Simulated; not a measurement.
# Ta: response to strain

Ta is deformed so: zz strain of -2 %. What stress and forces result, by LAPW, PAW and all-electron datasets made for the crystal?

Method: DFT PBEsol, scalar-relativistic.

## (1) Starting point

The structure is cubic, space group Im-3m (No. 229). The conventional cell has a = 3.303 Å, b = 3.303 Å, c = 3.303 Å, α = 90.00°, β = 90.00°, γ = 90.00°. Around Ta (site symmetry m-3m) lie 8 Ta at 2.86 Å.

As a file:

```xyz
1
Lattice="-1.6513 1.6513 1.6513 1.6513 -1.6513 1.6513 1.6513 1.6513 -1.6513" Properties=species:S:1:pos:R:3 pbc="T T T"
Ta    0.0000    0.0000    0.0000
```

## (2) The deformed structure

Space group Im-3m before, I4/mmm after.

## (3) LAPW, all electrons

Contents of input.yaml:

```yaml
crystal:
  lattice:
    - [-1.65128, 1.65128, 1.6182544]
    - [1.65128, -1.65128, 1.6182544]
    - [1.65128, 1.65128, -1.6182544]
  atoms:
    - { symbol: Ta, position: [0.0, 0.0, 0.0] }
kpoints:
  mp_grid: { grid: [15, 15, 15] }
  band_path:
    path:
      - [0.0, 0.0, 0.0]
      - [0.0, 0.0, 0.5]
      - [-0.5, 0.5, 0.5]
      - [0.0, 0.0, 0.0]
      - [0.4901, 0.4901, -0.4901]
      - [-0.4901, 0.5099, 0.4901]
      - [-0.5, 0.5, 0.5]
      - [0.0, 0.0, 0.5]
      - [0.25, 0.25, 0.25]
    npoints: 5
scf:
  occupations: { method: fermi_dirac, width: 0.05 }
hamiltonian:
  xc: pbesol
  pseudopotentials: { kind: all_electron, lapw: { basis_error: 0.00025 } }
output:
  forces: true
  stress: true
  eigenvalues: true
```

Launch:

```sh
dft run input.yaml --threads 1 --pin off --max-ram 3072MiB --backend cpu --events-out ev --progress --plain --runs-dir out
```

Log, shortened:

```text
LAPW: plane waves up to 9.021 Å⁻¹, error target 2.5e-4 eV per atom; small_component_spin mean_spin; Ta in spheres of 1.421 Å, 43 of its electrons in bands, Dirac shells []
[...]
Pseudopotentials: kind: all_electron
Pseudopotential: Ta, LAPW, valence charge 43, Koelling and Harmon's equation, gaussian nucleus
Functional definition: PBEsol
[...]
Crystal: 1 atoms, lattice volume = 17.650 Å³
Basis set: ecut = 310.08316533232755 eV, 225 PW (Γ), exchange–correlation at level 2
Bands: 26, of which v1, the nominal top of the filled ones, is band 22 counted from 1 (21 counted from 0)
Symmetry: 16 space group operations
Space group: I4/mmm (ITA 139), of the structure as read, at distance tolerance 2.6e-5 Å
k-points: 288 of 3375
[...]
SCF iter   1: F=—  HF=-424443.531987 eV  |F-HF|=—  |Δ(HF+E_count)|=         —  Δρ=2.60e-2  dr2=7.64e-2  ethr=1.77e-4  ⟨swp⟩=2.9  Hψ=46561  notcnv=0
[...]
the basis was enlarged: its passes take 996.7 KiB over the memory plan, 1 of 1 planned eigensolver slots
[...]
SCF iter   8: F=-424443.381153 eV  HF=-424443.381153 eV  |F-HF|=2.85e-9  |Δ(HF+E_count)|=   1.23e-8  Δρ=6.42e-6  dr2=3.58e-9  ethr=7.11e-10  ⟨swp⟩=2.0  Hψ=22372  notcnv=0
[...]
NSCF: frozen V_eff on 41 k-points
SCF converged after 8 iterations
Free energy (F): -424443.381153 eV
[...]
E sigma→0 (E₀):  -424443.376335 eV
Entropy (-TS):   -0.009637 eV (-9.637 meV/atom)
Fermi energy:    25.198228 eV
[...]
--- Forces (eV/Å), atoms counted from 1 ---
  atom   1  Ta     0.00000000     0.00000000     0.00000000
[...]
--- Stress (GPa, compression-positive) ---
       -0.932088       0.000000       0.000000
        0.000000      -0.932088      -0.000000
        0.000000      -0.000000       1.561583
  P = ⅓ Tr σ = -0.1009 GPa (-1.009 kbar)
--- Band table (eV; the first three rows and the last of 288) ---
  k-point 0: bands = ["-368.6954", "-368.6954", "-368.6947", "-190.4819", "-190.4796", "-190.4631", "-190.4631", "-190.4623", "-41.8187", "-7.7314", "-7.7314", "-7.7263", "6.4236", "6.4236", "6.4240", "6.4778", "6.4778", "6.4831", "6.5339", "17.2090", "25.7383", "26.0033", "26.0033", [...]
[...]
```

It took 50 s on 1 thread of Arm Neoverse V1, shared host; peak memory 0.63 GiB.

This run gives: pressure -0.10 GPa; no gap.

## (4) PAW with frozen cores

Contents of input.yaml:

```yaml
crystal:
  lattice:
    - [-1.65128, 1.65128, 1.6182544]
    - [1.65128, -1.65128, 1.6182544]
    - [1.65128, 1.65128, -1.6182544]
  atoms:
    - { symbol: Ta, position: [0.0, 0.0, 0.0] }
kpoints:
  mp_grid: { grid: [15, 15, 15] }
scf:
  occupations: { method: fermi_dirac, width: 0.05 }
hamiltonian:
  xc: pbesol
  pseudopotentials: { kind: paw }
output:
  forces: true
  stress: true
  eigenvalues: true
  efg: { contact_densities: true }
  write_density: true
  write_potential: true
  elf: true
  volumetric_format: npy
```

Launch:

```sh
dft run input.yaml --threads 1 --pin off --max-ram 3072MiB --backend cpu --events-out ev --progress --plain --runs-dir out
```

Log, shortened:

```text
Ta: output.efg is read without spin–orbit coupling, which moves field gradients at and beside such atoms by some per cent and up to a factor of two; PAW files take it under magnetization.noncollinear and magnetization.spin_orbit
[...]
Pseudopotentials: kind: paw
Pseudopotential: Ta, paw, valence charge 13, recommended cutoff 420 eV (normal)
[... 1 set-up line as earlier in the session ...]
[...]
Crystal: 1 atoms, lattice volume = 17.650 Å³
Basis set: ecut = 420 eV, 353 PW (Γ), exchange–correlation on 40×40×40 points (8 copies of the dense FFT grid, shifted against one another)
Bands: 11, of which v1, the nominal top of the filled ones, is band 7 counted from 1 (6 counted from 0)
[... 2 set-up lines as earlier in the session ...]
k-points: 288 of 3375
[...]
SCF converged after 6 iterations
Free energy (F): -9806.502272 eV
[...]
E sigma→0 (E₀):  -9806.497452 eV
Entropy (-TS):   -0.009639 eV (-9.639 meV/atom)
Fermi energy:    18.905376 eV
[...]
--- Forces (eV/Å), atoms counted from 1 ---
  atom   1  Ta     0.00000000     0.00000000     0.00000000
[...]
--- Stress (GPa, compression-positive) ---
       -0.812514       0.000000       0.000000
        0.000000      -0.812514      -0.000000
        0.000000      -0.000000       1.682106
  P = ⅓ Tr σ = 0.0190 GPa (0.190 kbar)
--- PAW observables at the nuclei: V_zz in 10²¹ V/m², potentials from the cell's mean, atoms counted from 1 ---
  atom   1  Ta V_zz =    -1.365531   η = 0.0000   by run symmetry: allowed
            electrostatic potential = -14502.302269 V   contact ρ = 8144257.281622 e/Å³
--- Band table (eV; the first three rows and the last of 288) ---
  k-point 0: bands = ["-48.0857", "-14.0018", "-14.0018", "-13.9966", "10.9172", "19.4511", "19.7164", "19.7164", "22.7771", "23.1461", "33.5026"]
[...]
```

Wall time 5.6 s (1 thread of Arm Neoverse V1, shared host); peak memory 0.39 GiB.

In short: pressure 0.02 GPa; no gap; Vzz Ta -1.37 (η = 0.00) (10²¹ V/m²).

The fields are shown in the conventional cell of this run's space group, carried over from its grid by interpolation.

Density in a lattice plane of the grid's cell (edges 3.30 and 3.24 Å, at 0.000 of the third edge), which holds Ta.

Ten even steps from ' ' (0.23 e/Å³) to '@' (4.43 e/Å³):
```
%%@@@@@@%%++::..                  ..::++%%@@@@@@
@@@@@@%%**==::                      ::==**%%@@@@
@@%%%%**==::..                      ..::==**%%%%
****++==::..                          ..::==++**
----::....                              ....::--
....                                          ..
                                                
                                                
                                                
                                                
                                                
                                                
                                                
....                                          ..
----::....                              ....::--
****++==::..                          ..::==++**
@@%%%%**==::..                      ..::==**%%%%
@@@@@@%%**==::                      ::==**%%@@@@
%%@@@@@@%%++::..                  ..::++%%@@@@@@
**%%@@@@%%++--..                  ..--++%%@@@@%%
```
Columns run along the first of these edges and rows up along the second, over one cell in 24 and 20 even steps from the bottom left corner. Atoms in the plane (fractional): Ta at (0.00, 0.00).

ELF in the same plane.

Ten even steps from '0' (0.00) to '9' (0.72):
```
125898631235553213689852
568998532345654323589986
899996422356665322469999
998864323456765432346889
666543334567776543334566
333323345667776654332333
222234556666666665543222
223445666666666666654432
445566777665556677766554
555667777665556677776655
445566777665556677766554
223445666666666666654432
222234556666666665543222
333323345667776654332333
666543334567776543334566
998864323456765432346889
899996422356665322469999
568998532345654323589986
125898631235553213689852
014798631234543213689741
```
Columns run along the first of these edges and rows up along the second, over one cell in 24 and 20 even steps from the bottom left corner. Atoms in the plane (fractional): Ta at (0.00, 0.00).

Both are smooth fields of the valence electrons: close to the nuclei they are not physical.

Maxima of ELF outside the ion cores: 0.55 between the atoms, 1.8 Å from Ta.

## (5) All-electron PAW on datasets made for the crystal

Changes to input.yaml since step 4:

```diff
@@ -13,3 +13,3 @@
   xc: pbesol
-  pseudopotentials: { kind: paw }
+  pseudopotentials: { kind: all_electron, datasets: crystal }
 output:
@@ -19,5 +19 @@
   efg: { contact_densities: true }
-  write_density: true
-  write_potential: true
-  elf: true
-  volumetric_format: npy
```

Launch:

```sh
dft run input.yaml --threads 1 --pin off --max-ram 3072MiB --backend cpu --events-out ev --progress --plain --runs-dir out
```

Log, shortened:

```text
[...]
Ta: output.efg is read without spin–orbit coupling, which moves field gradients at and beside such atoms by some per cent and up to a factor of two; PAW files take it under magnetization.noncollinear and magnetization.spin_orbit
[...]
[... 1 set-up line as earlier in the session ...]
Pseudopotential: Ta, paw, valence charge 27, recommended cutoff 240 eV (normal), Koelling and Harmon's equation, gaussian nucleus
[... 1 set-up line as earlier in the session ...]
[...]
Crystal: 1 atoms, lattice volume = 17.650 Å³
Basis set: ecut = 240 eV, 141 PW (Γ), exchange–correlation on 30×30×30 points (8 copies of the dense FFT grid, shifted against one another)
Bands: 11, of which v1, the nominal top of the filled ones, is band 7 counted from 1 (6 counted from 0)
[... 2 set-up lines as earlier in the session ...]
k-points: 288 of 3375
[...]
Fermi energy:    25.198247 eV
[...]
  The terms above E_closure are by the made datasets' own strengths, without shells solved beside the bands.
--- Forces (eV/Å), atoms counted from 1 ---
  atom   1  Ta     0.00000000     0.00000000    -0.00000000
[...]
--- Stress (GPa, compression-positive) ---
       -0.930072       0.000000       0.000000
        0.000000      -0.930072      -0.000000
        0.000000      -0.000000       1.563070
  P = ⅓ Tr σ = -0.0990 GPa (-0.990 kbar)
  It holds what live shells' own plane waves past their cutoff add
--- PAW observables at the nuclei: V_zz in 10²¹ V/m², potentials from the cell's mean, atoms counted from 1 ---
  atom   1  Ta V_zz =    -1.314408   η = 0.0000   by run symmetry: allowed
            electrostatic potential = -14499.437633 V   contact ρ = 8140279.151459 e/Å³
--- Band table (eV; the first three rows and the last of 288) ---
  k-point 0: bands = ["-41.8187", "-7.7314", "-7.7314", "-7.7263", "17.2090", "25.7384", "26.0033", "26.0033", "29.0634"]
[...]
```

Wall time 24 s (1 thread of Arm Neoverse V1, shared host); peak memory 0.66 GiB.

Result: pressure -0.10 GPa; no gap; Vzz Ta -1.31 (η = 0.00) (10²¹ V/m²).

## (6) Stress and forces compared

Stress (GPa, compression positive):

```csv
method,xx,yy,zz,yz,xz,xy
LAPW,-0.93,-0.93,1.56,0.00,0.00,0.00
PAW,-0.81,-0.81,1.68,0.00,0.00,0.00
crystal datasets,-0.93,-0.93,1.56,0.00,0.00,0.00
```

| method | pressure (GPa) | Vzz Ta (10²¹ V/m²) | SCF cycles, all passes |
| --- | --- | --- | --- |
| LAPW | -0.10 | – | 8 |
| PAW | 0.02 | -1.37 | 6 |
| crystal datasets | -0.10 | -1.31 | 7 |

## (7) Summary of results

| quantity | value |
| --- | --- |
| pressure | LAPW -0.10, PAW 0.02, crystal datasets -0.10 GPa |
| largest shear or deviatoric stress (LAPW) | 1.66 GPa |

The largest part of the stress beyond the pressure is 1.66 GPa in size, in the zz component. No run of the undeformed cell stands beside it, so the pressure holds what the given cell had before the change. PAW: stress within 0.12 GPa of LAPW. Crystal datasets: stress within 0.01 GPa of LAPW. Spin-orbit coupling is left out, though the cell holds Ta; in elements this heavy it can shift bands and gaps by tenths of an eV.
